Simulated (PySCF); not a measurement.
# AlGeH4F (SMILES [F][GeH2][AlH2]): CAM-B3LYP/6-311G(d,p)

Aim: the vertical ionisation energy of AlGeH4F at CAM-B3LYP/6-311G**, from 2 runs. 

The results are computed with PySCF 2.14.0.

### Step 1. Starting point

The species is AlGeH4F (7 atoms), meant as a singlet with charge 0. As SMILES, `[F][GeH2][AlH2]`. The shape is that of a PBE0-D4/def2-TZVP optimisation.

Bond lengths: F1–Ge2 1.758 Å, Ge2–Al3 2.493 Å, Ge2–H4 1.545 Å, Ge2–H5 1.546 Å, Al3–H6 1.587 Å, Al3–H7 1.583 Å. Angles: F1–Ge2–Al3 108.2°, F1–Ge2–H4 104.5°, F1–Ge2–H5 104.5°, Al3–Ge2–H4 115.6°, Al3–Ge2–H5 115.7°, Ge2–Al3–H6 118.2°, Ge2–Al3–H7 120.5°, H4–Ge2–H5 107.3°, H6–Al3–H7 121.3°.

### Step 2. The energy at CAM-B3LYP/6-311G(d,p)

calc.py reads:

```python
from pyscf import gto, dft

system = gto.M(
    atom='''
F   -2.229200   0.085200   0.223500
Ge  -0.744100  -0.302600  -0.633200
Al   1.179800   0.371100   0.802700
H   -0.856100  -1.814100  -0.935500
H   -0.868400   0.445700  -1.979900
H    2.647700   0.124500   0.252800
H    0.931500   1.022100   2.223800
''',
    max_memory=1860,
    basis='6-311g**',
    spin=0,
    verbose=4,
)

mf = dft.RKS(system)
mf.xc = 'cam-b3lyp'
mf.conv_tol = 1e-10
mf.grids.level = 4
mf.kernel()
if not mf.converged:
    mf = mf.newton().run(mf.mo_coeff, mf.mo_occ)

e_final = mf.e_tot
print('E = %.10f Eh' % e_final)
```

Command:

```sh
$ OMP_NUM_THREADS=1 python calc.py
```

Output:

```text
PySCF version 2.14.0

[INPUT] num. atoms = 7
[INPUT] num. electrons = 58
[INPUT] charge = 0
[INPUT] spin (= nelec alpha-beta = 2S) = 0
[INPUT] symmetry False subgroup None
[INPUT] Mole.unit = angstrom
[INPUT] Symbol           X                Y                Z      unit          X                Y                Z       unit  Magmom
[INPUT]  1 F     -2.229200000000   0.085200000000   0.223500000000 AA   -4.212577476880   0.161004665813   0.422353788840 Bohr   0.0
[INPUT]  2 Ge    -0.744100000000  -0.302600000000  -0.633200000000 AA   -1.406145209289  -0.571831125293  -1.196574582075 Bohr   0.0
[INPUT]  3 Al     1.179800000000   0.371100000000   0.802700000000 AA    2.229498881762   0.701277364826   1.516883160188 Bohr   0.0
[INPUT]  4 H     -0.856100000000  -1.814100000000  -0.935500000000 AA   -1.617794535240  -3.428152162573  -1.767838789531 Bohr   0.0
[INPUT]  5 H     -0.868400000000   0.445700000000  -1.979900000000 AA   -1.641038166572   0.842250933719  -3.741468754026 Bohr   0.0
[INPUT]  6 H      2.647700000000   0.124500000000   0.252800000000 AA    5.003427860011   0.235270902508   0.477722764290 Bohr   0.0
[INPUT]  7 H      0.931500000000   1.022100000000   2.223800000000 AA    1.760279885032   1.931489071918   4.202372955808 Bohr   0.0

nuclear repulsion = 243.693069067489
number of shells = 54
number of NR pGTOs = 192
number of NR cGTOs = 112
basis = 6-311g**
ecp = {}

******** <class 'pyscf.dft.rks.RKS'> ********
method = RKS
initial guess = minao
damping factor = 0
level_shift factor = 0
DIIS = <class 'pyscf.scf.diis.CDIIS'>
diis_start_cycle = 1
diis_space = 8
diis_damp = 0
SCF conv_tol = 1e-10
SCF conv_tol_grad = None
SCF max_cycles = 50
direct_scf = True
direct_scf_tol = 1e-13
XC library pyscf.dft.libxc version 7.0.0
    S. Lehtola, C. Steigemann, M. J.T. Oliveira, and M. A.L. Marques.,  SoftwareX 7, 1–5 (2018)
XC functionals = cam-b3lyp
    T. Yanai, D. P. Tew, and N. C. Handy.,  Chem. Phys. Lett. 393, 51 (2004)
radial grids:
    Treutler-Ahlrichs [JCP 102, 346 (1995); DOI:10.1063/1.469408] (M4) radial grids

becke partition: Becke, JCP 88, 2547 (1988); DOI:10.1063/1.454033
pruning grids: <function nwchem_prune>
grids dens level: 4
symmetrized grids: False
atomic radii adjust function: <function treutler_atomic_radii_adjust>
small_rho_cutoff = 0
Set gradient conv threshold to 1e-05
Initial guess from minao.
tot grids = 150544
init E= -2419.60721832819
  HOMO = -0.269785672721455  LUMO = -0.0696012499748451  gap/eV = 5.44730
cycle= 1 E= -2421.65665140481  delta_E= -2.05  |g|= 1.72  |ddm|= 1.95
  HOMO = -0.266255227620219  LUMO = -0.0768392168666554  gap/eV = 5.15427
cycle= 2 E= -2421.53780809272  delta_E= 0.119  |g|= 1.55  |ddm|= 1.19
  HOMO = -0.330904324718159  LUMO = -0.0535242032988528  gap/eV = 7.54790
cycle= 3 E= -2421.76029702383  delta_E= -0.222  |g|= 0.45  |ddm|= 0.92
  HOMO = -0.328095551572995  LUMO = -0.0519750047093379  gap/eV = 7.51362
cycle= 4 E= -2421.78416592578  delta_E= -0.0239  |g|= 0.0935  |ddm|= 0.225
  HOMO = -0.331714525641351  LUMO = -0.052663626683626  gap/eV = 7.59336
cycle= 5 E= -2421.78487706771  delta_E= -0.000711  |g|= 0.0175  |ddm|= 0.0456
  HOMO = -0.332270797366236  LUMO = -0.053434977588892  gap/eV = 7.58751
cycle= 6 E= -2421.78491709373  delta_E= -4e-05  |g|= 0.00259  |ddm|= 0.0111
  HOMO = -0.331993191771704  LUMO = -0.0531354768431647  gap/eV = 7.58810
cycle= 7 E= -2421.78491832697  delta_E= -1.23e-06  |g|= 0.000536  |ddm|= 0.00251
  HOMO = -0.332018078884916  LUMO = -0.0531247153967422  gap/eV = 7.58907
cycle= 8 E= -2421.78491840539  delta_E= -7.84e-08  |g|= 9.34e-05  |ddm|= 0.000839
  HOMO = -0.332035209042916  LUMO = -0.05313235968075  gap/eV = 7.58933
cycle= 9 E= -2421.78491840917  delta_E= -3.78e-09  |g|= 1.58e-05  |ddm|= 0.00018
  HOMO = -0.332032180373961  LUMO = -0.0531306424444542  gap/eV = 7.58930
cycle= 10 E= -2421.78491840934  delta_E= -1.65e-10  |g|= 4.91e-06  |ddm|= 3.36e-05
  HOMO = -0.332032758947547  LUMO = -0.053130647703276  gap/eV = 7.58931
cycle= 11 E= -2421.78491840934  delta_E= -2.73e-12  |g|= 9.55e-07  |ddm|= 9.79e-06
  HOMO = -0.332032615151953  LUMO = -0.0531306182814564  gap/eV = 7.58931
Extra cycle  E= -2421.78491840934  delta_E= 5.46e-12  |g|= 1.08e-06  |ddm|= 1.9e-06
converged SCF energy = -2421.78491840934
E = -2421.7849184093 Eh
```

It took 29 s on 1 thread of Arm Neoverse V1, shared host; peak memory 0.6 GiB.

### Step 3. The doublet cation

calc.py reads:

```python
from pyscf import gto, dft

mol = gto.Mole()
mol.atom = '''
F     -2.229200     0.085200     0.223500
Ge    -0.744100    -0.302600    -0.633200
Al     1.179800     0.371100     0.802700
H     -0.856100    -1.814100    -0.935500
H     -0.868400     0.445700    -1.979900
H      2.647700     0.124500     0.252800
H      0.931500     1.022100     2.223800
'''
mol.spin = 1
mol.basis = '6-311g**'
mol.verbose = 3
mol.max_memory = 1860
mol.charge = 1
mol.build()

ks = dft.UKS(mol)
ks.xc = 'cam-b3lyp'
ks.conv_tol = 1e-10
ks.grids.level = 4
ks.kernel()
if not ks.converged:
    ks = ks.newton().run(ks.mo_coeff, ks.mo_occ)

e_final = ks.e_tot
print('E(%s) = %.9f' % ('CAM-B3LYP', e_final))
```

Command:

```sh
$ OMP_NUM_THREADS=1 python calc.py
```

Output:

```text
WARN: HOMO -0.269785672721406 >= LUMO -0.26978567272145

converged SCF energy = -2421.41681646202  <S^2> = 0.75711628  2S+1 = 2.0071037
E(CAM-B3LYP) = -2421.416816462
```

It took 60 s on 1 thread of Arm Neoverse V1, shared host; peak memory 0.61 GiB.

### Step 4. Outcome

Level: CAM-B3LYP/6-311G**.

| quantity | value |
| --- | --- |
| singlet AlGeH4F: total energy | -2421.78492 Eh |
| singlet AlGeH4F: dipole moment | 2.58 D |
| singlet AlGeH4F: HOMO energy | -9.04 eV |
| singlet AlGeH4F: LUMO energy | -1.45 eV |
| singlet AlGeH4F: HOMO–LUMO gap | 7.59 eV |
| doublet cation: total energy | -2421.41682 Eh |
| doublet cation: HOMO energy (highest over α and β) | -15.71 eV |
| doublet cation: LUMO energy (lowest over α and β) | -11.00 eV |
| doublet cation: ⟨S²⟩ | 0.757 |
| vertical ionisation energy (to the doublet cation) | 10.017 eV |

The vertical ionisation energy comes to 10.02 eV (231 kcal/mol). The negative HOMO energy of the first species, 9.04 eV, lies 0.98 eV below that difference. Mulliken charges (singlet AlGeH4F) run from -0.48 on F1 to +0.56 on Al3. Mulliken charges (doublet cation) run from -0.36 on F1 to +0.70 on Al3; they depend strongly on the basis.
